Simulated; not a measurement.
**Molecular dynamics of La8H15**

Input file:

```yaml
accuracy: low
crystal:
  lattice:
    - [0.0, 5.70246, 5.70246]
    - [5.70246, 0.0, 5.70246]
    - [5.70246, 5.70246, 0.0]
  atoms:
    - { symbol: La, position: [-0.00745696, 0.02646868, -0.0175669] }
    - { symbol: H, position: [0.12401982, 0.15600947, 0.10854537] }
    - { symbol: H, position: [0.38677292, 0.3715251, 0.38421985] }
    - { symbol: La, position: [-0.001963, 0.00056807, 0.50289489] }
    - { symbol: H, position: [0.18159095, 0.05458298, 0.63877499] }
    - { symbol: La, position: [-0.00469435, 0.51138152, -0.0017859] }
    - { symbol: H, position: [0.13307443, 0.6201883, 0.1211485] }
    - { symbol: H, position: [0.35925786, 0.86896601, 0.39951712] }
    - { symbol: La, position: [-0.00737576, 0.4745894, 0.51947458] }
    - { symbol: H, position: [0.11398328, 0.62381514, 0.59718922] }
    - { symbol: H, position: [0.34076458, 0.93517987, 0.87526] }
    - { symbol: La, position: [0.51390402, -0.00683991, -0.00510156] }
    - { symbol: H, position: [0.63189974, 0.10923742, 0.14340813] }
    - { symbol: H, position: [0.86691435, 0.39488442, 0.37752344] }
    - { symbol: La, position: [0.50042968, 0.01031412, 0.50893277] }
    - { symbol: H, position: [0.64053754, 0.08379705, 0.61189997] }
    - { symbol: H, position: [0.89063533, 0.36712848, 0.86580881] }
    - { symbol: La, position: [0.50159292, 0.49617794, 0.00813115] }
    - { symbol: H, position: [0.62212205, 0.60557994, 0.1777375] }
    - { symbol: H, position: [0.90143942, 0.83406081, 0.35864288] }
    - { symbol: La, position: [0.48440115, 0.51454919, 0.50356618] }
    - { symbol: H, position: [0.63210013, 0.64085043, 0.59977999] }
    - { symbol: H, position: [0.8917566, 0.87453993, 0.85736536] }
basis:
  ecutwfc: 420.0
kpoints:
  mp_grid: { grid: [2, 2, 2] }
hamiltonian:
  xc: pbe
  dispersion: d3bj
scf:
  occupations: { method: fermi_dirac, width: 0.05 }
  lower_state_search: "off"
md:
  timestep: 0.5
  n_steps: 100
  ensemble: nvt_langevin
  temperature: 1560.0
  initial_velocities: maxwell_boltzmann
  seed: 47550
  friction: 0.02
```

Run as:

```bash
$ dft run input.yaml --threads 1 --pin off --max-ram 3072MiB --backend cpu --events-out ev --progress --plain --runs-dir out
```

It goes on from the last frame of an earlier run, with new velocities.

Output, in part (step lines):

```
md step     0: t =     0.00 fs  T =  1492.2 K  F+E_penalty+E_count = -50255.10673470 eV  E_kin = 4.436203 eV  (9 SCF iters)
[... lines left out ...]
```

The steps, from the saved trajectory:

| time (fs) | T (K) | potential energy less start (eV) |
| --- | --- | --- |
| 0.0 | 1492 | 0.000 |
| 1.5 | 1496 | 0.203 |
| 3.0 | 1207 | 0.516 |
| 4.5 | 1119 | 0.884 |
| 6.0 | 961 | 1.196 |
| 7.5 | 872 | 1.301 |
| 9.0 | 911 | 1.222 |
| 10.5 | 926 | 0.995 |
| 12.0 | 974 | 0.759 |
| 13.5 | 870 | 0.609 |
| 15.0 | 862 | 0.517 |
| 16.5 | 817 | 0.481 |
| 18.0 | 848 | 0.429 |
| 19.5 | 867 | 0.352 |
| 21.0 | 867 | 0.249 |
| 22.5 | 931 | 0.130 |
| 24.0 | 971 | 0.068 |
| 25.5 | 1043 | 0.099 |
| 27.0 | 1106 | 0.209 |
| 28.5 | 1127 | 0.403 |
| 30.0 | 1072 | 0.626 |
| 31.5 | 910 | 0.835 |
| 33.0 | 1011 | 0.968 |
| 34.5 | 1081 | 1.053 |
| 36.0 | 1063 | 1.183 |
| 37.5 | 1039 | 1.266 |
| 39.0 | 988 | 1.279 |
| 40.5 | 1016 | 1.238 |
| 42.0 | 1076 | 1.197 |
| 43.5 | 1092 | 1.245 |
| 45.0 | 1112 | 1.345 |
| 46.5 | 1033 | 1.480 |
| 48.0 | 1106 | 1.540 |
| 49.5 | 1199 | 1.349 |

All steps were run. The mean temperature of the second half is 32 % below the set value. A run of 0.05 ps of so small a system gives no equilibrium averages. Limits of this set-up: coarse k mesh, odd electron count without spin, low accuracy level.

Mean squared displacements from the first frame to the last, about the centre of mass: La 0.03 Å², H 0.14 Å².

Last frame:

```xyz
23
Lattice="0.0000 5.7025 5.7025 5.7025 0.0000 5.7025 5.7025 5.7025 0.0000" Properties=species:S:1:pos:R:3
La 0.113 -0.106 0.063
H 1.304 1.348 1.211
H 3.841 4.601 4.441
La 2.859 2.858 0.036
H 4.087 4.131 1.204
La 2.921 0.041 2.843
H 4.457 1.207 4.097
H 6.872 4.465 7.069
La 5.824 3.008 2.784
H 7.116 4.120 4.187
H 10.150 6.992 6.995
La -0.256 2.946 2.801
H 1.407 4.520 4.434
H 4.343 6.852 7.076
La 2.876 5.732 2.839
H 4.190 7.189 3.991
H 7.637 9.758 7.192
La 3.072 2.723 5.709
H 4.510 4.731 7.177
H 6.921 7.277 10.218
La 5.930 5.510 5.667
H 7.100 7.002 7.064
H 9.909 9.750 9.975
```

Time of the run: 11 min on 1 CPU thread of a shared host.
